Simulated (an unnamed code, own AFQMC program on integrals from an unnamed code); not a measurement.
# SeBr− (singlet): AFQMC on the coupled-cluster ladder, aug-cc-pVDZ, part 2 of 2

unnamed code, Gaussian basis, and an in-house AFQMC program on its integrals; all values are calculated; aug-cc-pVDZ, frozen cores. The steps go on from the part before.

## Step 13: Phaseless AFQMC, single-determinant trial on RHF

It reads the integrals that the CCSD(T) run on this determinant wrote.

The run is started by

```bash
$ afqmc ham --method phaseless --trial hf --walkers 120 --populations 1 --least-time 40 --time-step 0.005 --steps-per-block 20 --equilibration-blocks 112 --max-blocks 600 --target-error 0.00135 --factor-cut 1e-05 --seed 6544 --taylor-order 6
```

Log:

```text
orbitals 44  electrons 7 7  factors 335 of 802
reference energy -4972.26655274 Eh
CCSD correlation -0.26653394 Eh in 10 cycles, weight of the determinant in the CISD state 0.8609
energy of the start -4972.266553 Eh
 block  time / (1/Eh)  mean weight  energy / Eh
     1     0.100  1.0032  -4972.317924
     2     0.200  1.0016  -4972.351023
     3     0.300  1.0000  -4972.381048
     4     0.400  1.0020  -4972.415673
     5     0.500  1.0007  -4972.437584
     6     0.600  0.9996  -4972.443134
     7     0.700  1.0005  -4972.446610
     8     0.800  1.0006  -4972.469870
     9     0.900  1.0005  -4972.470450
    10     1.000  1.0007  -4972.484901
    18     1.800  0.9988  -4972.507370
    35     3.500  1.0001  -4972.515210
    52     5.200  1.0008  -4972.558112
    69     6.900  1.0002  -4972.539950
    86     8.600  1.0000  -4972.531240
   103    10.300  1.0021  -4972.549901
   120    12.000  1.0001  -4972.548125
   137    13.700  0.9996  -4972.553352
   154    15.400  0.9999  -4972.513588
   171    17.100  0.9986  -4972.535714
   188    18.800  0.9987  -4972.546718
   205    20.500  0.9985  -4972.550950
   222    22.200  1.0017  -4972.562935
   239    23.900  0.9990  -4972.553601
   256    25.600  1.0018  -4972.521498
   273    27.300  1.0018  -4972.569061
   290    29.000  1.0011  -4972.571204
   307    30.700  1.0009  -4972.553162
   324    32.400  1.0002  -4972.526915
   341    34.100  0.9996  -4972.556161
   358    35.800  0.9979  -4972.520909
   375    37.500  1.0021  -4972.531310
   392    39.200  1.0001  -4972.540994
   409    40.900  0.9981  -4972.548422
   426    42.600  1.0024  -4972.540447
   443    44.300  0.9986  -4972.550076
   460    46.000  1.0001  -4972.524864
   477    47.700  1.0006  -4972.538712
   494    49.400  1.0016  -4972.539455
   511    51.100  1.0006  -4972.525251
   528    52.800  0.9978  -4972.527693
   545    54.500  1.0018  -4972.550564
   562    56.200  0.9989  -4972.542211
   579    57.900  0.9996  -4972.555240
   596    59.600  0.9994  -4972.551441
   613    61.300  1.0009  -4972.556080
   630    63.000  0.9993  -4972.524719
   647    64.700  1.0003  -4972.550928
   664    66.400  0.9985  -4972.541219
   681    68.100  0.9992  -4972.538635
   698    69.800  1.0012  -4972.543772
blocks merged  error / Eh  count
     1  0.000619  600
     2  0.000811  300
     4  0.001033  150
     8  0.001270  75
    16  0.001477  37
    32  0.001660  18
    64  0.001743  9
energy -4972.545605 +/- 0.001660 Eh
```

Energy -135309.8591 ± 0.0452 eV. Caveats: constraint bias not in the error.

## Step 14: Free-projection AFQMC, CISD trial on RHF

It reads the integrals that the CCSD(T) run on this determinant wrote.

The run is started by

```bash
$ afqmc ham --method free --trial cisd --walkers 60 --time-step 0.03 --max-blocks 80 --target-error 0.00045 --factor-cut 1e-05 --seed 4964 --times 0,0.21,0.42,0.81,1.2,1.8,2.4,3 --taylor-order 8
```

Log:

```text
orbitals 44  electrons 7 7  factors 335 of 802
reference energy -4972.26655274 Eh
CCSD correlation -0.26653394 Eh in 10 cycles, weight of the determinant in the CISD state 0.8609
repeat  energy at the last time / Eh  error
    10  -4972.541219  0.001622
    20  -4972.542801  0.001197
    30  -4972.543487  0.000958
    40  -4972.543751  0.000778
    50  -4972.543452  0.000690
    60  -4972.543711  0.000652
    70  -4972.543742  0.000588
    80  -4972.543061  0.000567
time / (1/Eh)  energy / Eh  error  mean overlap
  0.00  -4972.533487  0.000355  1.1632
  0.21  -4972.537722  0.000367  1.1558
  0.42  -4972.539866  0.000316  1.1518
  0.81  -4972.541887  0.000369  1.1552
  1.20  -4972.542740  0.000440  1.1489
  1.80  -4972.543198  0.000445  1.1322
  2.40  -4972.544020  0.000489  1.1320
  3.00  -4972.543061  0.000567  1.1477
energy -4972.543061 +/- 0.000567 Eh
```

Energy -135309.7899 ± 0.0154 eV. Caveats: remainder of the start not in the error.

## Step 15: UHF

Contents of in.yaml:

```yaml
crystal:
  periodic: [false, false, false]
  atoms:
    - {symbol: Se, position_ang: [0.000000, 0.000000, 0.000000]}
    - {symbol: Br, position_ang: [0.000000, 0.000000, 2.381000]}
basis:
  gaussian: {orbitals: aug-cc-pVDZ}
total_charge: -1
magnetization: {spin_polarized: true, initial_magnetization: 0}
hamiltonian: {xc: hf}
output: {orbitals: {seedname: orbitals}}
```

The run is started by

```bash
$ dft run in.yaml --threads 1 --pin off --events-out ev --progress --plain --max-ram 1843MiB
```

Log:

```text
Functional definition: HF
  name "HF"
  cite "Fock, Z. Phys. 61, 126 (1930) doi:10.1007/BF01340294"
  parent pbe
  exchange = exact_x
  correlation = 0
802 factors; integrals over basis functions are off by at most 7.9e-4 eV
mean field evaluation 1: about -135301.1585 eV, gradient 1.2e1 eV
mean field evaluation 2: about -135301.1587 eV, gradient 1.2e1 eV
mean field evaluation 4: about -135302.2540 eV, gradient 7.6e-1 eV
mean field evaluation 8: about -135302.2657 eV, gradient 2.1e-3 eV
mean field evaluation 16: about -135302.2036 eV, gradient 5.6e-1 eV
mean field evaluation 32: about -135301.1585 eV, gradient 1.2e1 eV
mean field -135302.26568452 eV, -4972.2665527364 hartree, gradient 4.3e-6 eV, S^2 0.000000; 0 other end points of the search recorded, 0 dependent functions left out
reference -135302.26568452 eV, -4972.2665527364 hartree; 35, 35 occupied and 37, 37 virtual orbitals, 802 factors
Total energy: -135302.26568452 eV, -4972.2665527364 hartree
```

It took 4.9 s on 1 thread of Arm Neoverse V1, shared host; peak memory 0.27 GiB.

From the report: ⟨S²⟩ of the determinant 0.000 (pure singlet: 0.00).

## Step 16: AFQMC on the ladder

On the RHF determinant, counted from CCSDT(Q) (a yardstick, not exact):

```tsv
level	energy (eV)	from CCSDT(Q) (kcal/mol)	statistical error (kcal/mol)
HF	-135302.2657	+173.61	
MP2	-135308.8973	+20.68	
CCSD	-135309.5184	+6.36	
CCSD(T)	-135309.7543	+0.92	
CCSDT(Q)	-135309.7940	0.00	
Phaseless AFQMC, CISD trial, step 0.005, 60 walkers	-135309.7874	+0.15	0.28
Phaseless AFQMC, single-determinant trial, step 0.005, 120 walkers	-135309.8591	-1.50	1.04
Free-projection AFQMC, CISD trial, step 0.03, 60 walkers	-135309.7899	+0.10	0.36
```

The functionals' totals stand on their own zeros and serve differences with other points: PBE -135376.346 eV; r2SCAN -135395.824 eV; PBE0 -135380.787 eV; B3LYP -135398.444 eV; wB97M-V -135389.149 eV; B2PLYP -135373.351 eV.

## Step 17: What came out

This closing draws on all 2 parts.

| quantity | value |
| --- | --- |
| CCSD(T) on RHF from CCSDT(Q) | +0.92 kcal/mol |
| Phaseless AFQMC, CISD trial on RHF from CCSDT(Q) | +0.15 ± 0.28 kcal/mol |
| Phaseless AFQMC, single-determinant trial on RHF from CCSDT(Q) | -1.50 ± 1.04 kcal/mol |
| Free-projection AFQMC, CISD trial on RHF from CCSDT(Q) | +0.10 ± 0.36 kcal/mol |

What this shows: On RHF the phaseless walk with the CISD trial lies +0.15 kcal/mol from CCSDT(Q), within three error bars. Free projection has no constraint; at the last time it gives +0.10 ± 0.36 kcal/mol. Error bars are statistical and leave out the constraint, the time step and what remains of the start.
